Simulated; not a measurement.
# C2H7AlS2: single points with varied inputs, part 2 of 2

Gaussian basis; the settings change from run to run. Earlier steps stand in the parts before.

## (6) B97/def2-TZVP

The input, in.yaml:

```yaml
crystal:
  periodic: [false, false, false]
  atoms:
    - {symbol: C, position_ang: [-1.248614, 1.061588, 0.818797]}
    - {symbol: Al, position_ang: [-0.202746, -0.459766, 1.458000]}
    - {symbol: S, position_ang: [2.033726, -0.453639, 1.152009]}
    - {symbol: S, position_ang: [1.026184, -1.558804, -0.286525]}
    - {symbol: C, position_ang: [0.928868, -0.457318, -1.712549]}
    - {symbol: H, position_ang: [-1.666520, 1.603745, 1.673825]}
    - {symbol: H, position_ang: [-0.663520, 1.777142, 0.236502]}
    - {symbol: H, position_ang: [-2.097253, 0.734962, 0.209231]}
    - {symbol: H, position_ang: [-0.755823, -1.529579, 2.484939]}
    - {symbol: H, position_ang: [1.931710, -0.309062, -2.110697]}
    - {symbol: H, position_ang: [0.305927, -0.960610, -2.455003]}
    - {symbol: H, position_ang: [0.484961, 0.496240, -1.434531]}
basis:
  gaussian: {orbitals: def2-TZVP}
hamiltonian: {xc: {name: B97}}
```

Launch:

```
$ dft run in.yaml --threads 4 --pin off --events-out ev --progress --plain --max-ram 10444MiB
```

Output, cut to the lines that bear on the results:

```text
Functional definition: B97
  name "B97"
  cite "Becke, J. Chem. Phys. 107, 8554 (1997) doi:10.1063/1.475007"
[...]
      + integral(e_c_pw_opposite_spin*poly(b97_u_opposite, cos0, cos1, cos2))
1469 factors; their error is unknown
[...]
mean field -30454.84931967 eV, -1119.1950694596 hartree, gradient 5.6e-5 eV, S^2 0.000000; 0 other end points of the search recorded, 0 dependent functions left out
reference -30454.84934965 eV, -1119.1950705614 hartree; 32, 32 occupied and 183, 183 virtual orbitals, 1469 factors
Total energy: -30454.84934965 eV, -1119.1950705614 hartree
```

Run time: 6 s. Hardware: 4 threads of Arm Neoverse V1, shared host.

## (7) B2GP-PLYP/def2-mTZVP

This run has a point charge of 1.00 e beside it.

in.yaml, as its differences from that of step 6:

```diff
@@ -16,3 +16,4 @@
 basis:
-  gaussian: {orbitals: def2-TZVP}
-hamiltonian: {xc: {name: B97}}
+  gaussian: {orbitals: def2-mTZVP, point_charges: [{charge: 1.00, position_ang: [5.050, 0.205, 0.891]}]}
+hamiltonian: {xc: {name: B2GP-PLYP}}
+output: {forces: true}
```

The command is unchanged.

Output, cut to the lines that bear on the results:

```text
Functional definition: B2GP-PLYP
  name "B2GP-PLYP"
  cite "Karton, Tarnopolsky, Lamère, Schatz & Martin, J. Phys. Chem. A 112, 12868 (2008) doi:10.1021/jp801805p"
  cite "Becke, Phys. Rev. A 38, 3098 (1988) doi:10.1103/PhysRevA.38.3098"
  cite "Lee, Yang & Parr, Phys. Rev. B 37, 785 (1988) doi:10.1103/PhysRevB.37.785"
[...]
1181 factors; integrals over basis functions are off by at most 1.1e-3 eV
[...]
mean field -30433.70945663 eV, -1118.4181938220 hartree, gradient 9.4e-6 eV, S^2 0.000000; 0 other end points of the search recorded, 0 dependent functions left out
17 core orbitals not correlated: weight in the atoms' cores, before any rotation towards them, 1.000 or more for the frozen orbitals, at most 0.000 for the correlated occupied ones
reference -30433.70960204 eV, -1118.4181991659 hartree; 15, 15 occupied and 93, 93 virtual orbitals, 1181 factors
[...]
Atom 2 at     2.033726    -0.453639     1.152009 Å, force     1.464113     0.597585     0.373353 eV/Å
Atom 3 at     1.026184    -1.558804    -0.286525 Å, force    -0.148678    -0.808922    -0.347521 eV/Å
Atom 4 at     0.928868    -0.457318    -1.712549 Å, force    -0.025490     0.345869    -0.341279 eV/Å
Atom 5 at    -1.666520     1.603745     1.673825 Å, force     0.054640    -0.068833    -0.153267 eV/Å
Atom 6 at    -0.663520     1.777142     0.236502 Å, force    -0.170836    -0.013332     0.062047 eV/Å
Atom 7 at    -2.097253     0.734962     0.209231 Å, force     0.135477     0.058927     0.083673 eV/Å
Atom 8 at    -0.755823    -1.529579     2.484939 Å, force     0.249083     0.085743    -0.100225 eV/Å
Atom 9 at     1.931710    -0.309062    -2.110697 Å, force    -0.198255    -0.011304    -0.021767 eV/Å
Atom 10 at     0.305927    -0.960610    -2.455003 Å, force     0.121848     0.107594     0.109540 eV/Å
Atom 11 at     0.484961     0.496240    -1.434531 Å, force     0.064629    -0.139571    -0.128324 eV/Å
Dipole moment:    -0.830703     0.074397    -0.653551 e Å
```

Run time: 5.5 s. Hardware: 4 threads of Arm Neoverse V1, shared host.

Largest force 1.625 eV/Å, dipole 5.09 D.

## (8) wB97X/aug-cc-pVTZ

Set apart from the defaults: a point charge of 1.00 e beside it, the search for lower states set to full.

in.yaml, as its differences from that of step 7:

```diff
@@ -16,4 +16,5 @@
 basis:
-  gaussian: {orbitals: def2-mTZVP, point_charges: [{charge: 1.00, position_ang: [5.050, 0.205, 0.891]}]}
-hamiltonian: {xc: {name: B2GP-PLYP}}
+  gaussian: {orbitals: aug-cc-pVTZ, point_charges: [{charge: 1.00, position_ang: [6.448, -0.612, 0.752]}]}
+hamiltonian: {xc: {name: wB97X}}
+scf: {lower_state_search: full}
 output: {forces: true}
```

Launched as before.

Output, cut to the lines that bear on the results:

```text
Functional definition: wB97X
  name "wB97X"
  cite "Chai & Head-Gordon, J. Chem. Phys. 128, 084106 (2008) doi:10.1063/1.2834918"
  cite "Becke, J. Chem. Phys. 107, 8554 (1997) doi:10.1063/1.475007"
[...]
  # The coefficients of nought are those of the uniform gas.
[...]
      + exact_x_lr(omega)
[...]
      + integral(e_c_pw_opposite_spin*poly(b97_u_opposite, 1, cos1, cos2, cos3, cos4))
1886 factors; their error is unknown
673 factors; integrals over basis functions are off by at most 2.2e-5 eV
[...]
mean field -30458.92728892 eV, -1119.3449320654 hartree, gradient 8.0e-5 eV, S^2 0.000000; 0 other end points of the search recorded, 0 dependent functions left out
[...]
reference -30458.92722930 eV, -1119.3449298744 hartree; 32, 32 occupied and 371, 371 virtual orbitals, 1886 factors
Total energy: -30458.92722930 eV, -1119.3449298744 hartree
[...]
Atom 2 at     2.033726    -0.453639     1.152009 Å, force     0.518755     0.114241     0.007341 eV/Å
Atom 3 at     1.026184    -1.558804    -0.286525 Å, force     0.001494    -0.223347    -0.184721 eV/Å
Atom 4 at     0.928868    -0.457318    -1.712549 Å, force     0.012791     0.065367    -0.069426 eV/Å
Atom 5 at    -1.666520     1.603745     1.673825 Å, force     0.036972    -0.052039    -0.079448 eV/Å
Atom 6 at    -0.663520     1.777142     0.236502 Å, force    -0.071461    -0.006915     0.018478 eV/Å
Atom 7 at    -2.097253     0.734962     0.209231 Å, force     0.078222     0.017755     0.052570 eV/Å
Atom 8 at    -0.755823    -1.529579     2.484939 Å, force     0.160219     0.046768    -0.067434 eV/Å
Atom 9 at     1.931710    -0.309062    -2.110697 Å, force    -0.090402    -0.001948    -0.012014 eV/Å
Atom 10 at     0.305927    -0.960610    -2.455003 Å, force     0.061930     0.047175     0.071372 eV/Å
Atom 11 at     0.484961     0.496240    -1.434531 Å, force     0.012535    -0.049510    -0.026223 eV/Å
Dipole moment:    -0.600299     0.172563    -0.584832 e Å
```

Run time: 30 s. Hardware: 4 threads of Arm Neoverse V1, shared host; peak memory 2.8 GiB.

Largest force 0.704 eV/Å, dipole 4.11 D.

## (9) rPW86-PBE/def2-TZVPP

Options: the search for lower states set to light.

in.yaml, as its differences from that of step 8:

```diff
@@ -16,5 +16,5 @@
 basis:
-  gaussian: {orbitals: aug-cc-pVTZ, point_charges: [{charge: 1.00, position_ang: [6.448, -0.612, 0.752]}]}
-hamiltonian: {xc: {name: wB97X}}
-scf: {lower_state_search: full}
+  gaussian: {orbitals: def2-TZVPP}
+hamiltonian: {xc: {name: rPW86-PBE}}
+scf: {lower_state_search: light}
 output: {forces: true}
```

Launched as before.

Output, cut to the lines that bear on the results:

```text
Functional definition: rPW86-PBE
  name "rPW86-PBE"
  cite "Murray, Lee & Langreth, J. Chem. Theory Comput. 5, 2754 (2009) doi:10.1021/ct900365q"
  cite "Perdew, Burke & Ernzerhof, Phys. Rev. Lett. 77, 3865 (1996) doi:10.1103/PhysRevLett.77.3865"
  parent pbe
[...]
1610 factors; their error is unknown
[...]
mean field -30491.24678098 eV, -1120.5326514915 hartree, gradient 1.7e-5 eV, S^2 0.000000; 0 other end points of the search recorded, 0 dependent functions left out
[...]
reference -30491.24690802 eV, -1120.5326561601 hartree; 32, 32 occupied and 254, 254 virtual orbitals, 1610 factors
Total energy: -30491.24690802 eV, -1120.5326561601 hartree
Atom 0 at    -1.248614     1.061588     0.818797 Å, force    -0.079765     0.073749    -0.004632 eV/Å
Atom 1 at    -0.202746    -0.459766     1.458000 Å, force    -0.181126    -0.085739     0.229042 eV/Å
Atom 2 at     2.033726    -0.453639     1.152009 Å, force     0.515268     0.238457     0.376099 eV/Å
Atom 3 at     1.026184    -1.558804    -0.286525 Å, force    -0.106158    -0.642060    -0.055503 eV/Å
Atom 4 at     0.928868    -0.457318    -1.712549 Å, force    -0.025785     0.194865    -0.331222 eV/Å
Atom 5 at    -1.666520     1.603745     1.673825 Å, force    -0.044000     0.058848     0.065143 eV/Å
Atom 6 at    -0.663520     1.777142     0.236502 Å, force     0.036173     0.072336    -0.057302 eV/Å
Atom 7 at    -2.097253     0.734962     0.209231 Å, force    -0.083835    -0.009073    -0.053822 eV/Å
Atom 8 at    -0.755823    -1.529579     2.484939 Å, force    -0.018908    -0.008549     0.012801 eV/Å
Atom 9 at     1.931710    -0.309062    -2.110697 Å, force     0.086089     0.031362    -0.064907 eV/Å
Atom 10 at     0.305927    -0.960610    -2.455003 Å, force    -0.059486    -0.030407    -0.099932 eV/Å
Atom 11 at     0.484961     0.496240    -1.434531 Å, force    -0.038468     0.106211    -0.015766 eV/Å
Dipole moment:    -0.107418     0.154657    -0.528463 e Å
```

It took 7.5 s on 4 threads of Arm Neoverse V1, shared host.

Largest force 0.681 eV/Å, dipole 2.69 D.

## (10) PBE0-DH/cc-pVTZ-DK

Set apart from the defaults: charge +1, multiplicity 2, high accuracy, the search for lower states set to light.

in.yaml, as its differences from that of step 9:

```diff
@@ -16,5 +16,7 @@
 basis:
-  gaussian: {orbitals: def2-TZVPP}
-hamiltonian: {xc: {name: rPW86-PBE}}
+  gaussian: {orbitals: cc-pVTZ-DK}
+total_charge: 1
+magnetization: {spin_polarized: true, initial_magnetization: 1}
+hamiltonian: {xc: {name: PBE0-DH}}
+accuracy: high
 scf: {lower_state_search: light}
-output: {forces: true}
```

Same command.

Output, cut to the lines that bear on the results:

```text
Functional definition: PBE0-DH
  name "PBE0-DH"
  cite "Brémond & Adamo, J. Chem. Phys. 135, 024106 (2011) doi:10.1063/1.3604569"
  cite "Perdew, Burke & Ernzerhof, Phys. Rev. Lett. 77, 3865 (1996) doi:10.1103/PhysRevLett.77.3865"
[...]
4699 factors; integrals over basis functions are off by at most 6.5e-9 eV
[...]
mean field -30504.26581019 eV, -1121.0110919906 hartree, gradient 5.1e-8 eV, S^2 0.760192; 2 other end points of the search recorded, 0 dependent functions left out
17 core orbitals not correlated: weight in the atoms' cores, before any rotation towards them, 1.000 or more for the frozen orbitals, at most 0.000 for the correlated occupied ones
reference -30504.26581244 eV, -1121.0110920733 hartree; 15, 14 occupied and 228, 229 virtual orbitals, 4699 factors
second order -25.91496235 eV of doubles, -0.00000000 eV of singles
Total energy: -30507.50518274 eV, -1121.1301367359 hartree
Relativity: scalar
```

Run time: 60 s. Hardware: 4 threads of Arm Neoverse V1, shared host; peak memory 2.5 GiB.

⟨S²⟩ 0.760.

## (11) All runs side by side

```
               level  charge  multiplicity               geometry  functions  energy (eV)   time
      wB97/def2-SVPD      -1             2  relaxed, point charge        174   -30514.462   30 s
 wB97M-V/def2-mTZVPP       0             1                relaxed        149   -30455.586   13 s
      RPA/cc-pVTZ-DK      -1             2                relaxed        260   -30489.554   43 s
 LC-wPBE/aug-cc-pVTZ      -1             2                 shaken        403   -30449.181  4 min
       B97/def2-TZVP       0             1                relaxed        215   -30454.849    6 s
B2GP-PLYP/def2-mTZVP       0             1  relaxed, point charge        125   -30440.493  5.5 s
   wB97X/aug-cc-pVTZ       0             1  relaxed, point charge        403   -30458.927   30 s
rPW86-PBE/def2-TZVPP       0             1                relaxed        286   -30491.247  7.5 s
  PBE0-DH/cc-pVTZ-DK       1             2                relaxed        260   -30507.505   60 s
```

## (12) Results

This closing draws on all 2 parts.

```
                                         quantity                        value
                                             runs                            9
                                         quickest  B2GP-PLYP/def2-mTZVP, 5.5 s
                                          slowest   LC-wPBE/aug-cc-pVTZ, 4 min
spread of total energies, same state and geometry                      36.4 eV
```

In words: Run time spans a factor of 43, from B2GP-PLYP/def2-mTZVP to LC-wPBE/aug-cc-pVTZ. The jobs differ in tasks and options as well as level. The totals spread over 36 eV; they can't be compared across methods or bases. At the PBE0-D4/def2-TZVP geometry and in the same state, the sound runs without point charges leave forces up to 0.68 eV/Å (rPW86-PBE/def2-TZVPP).
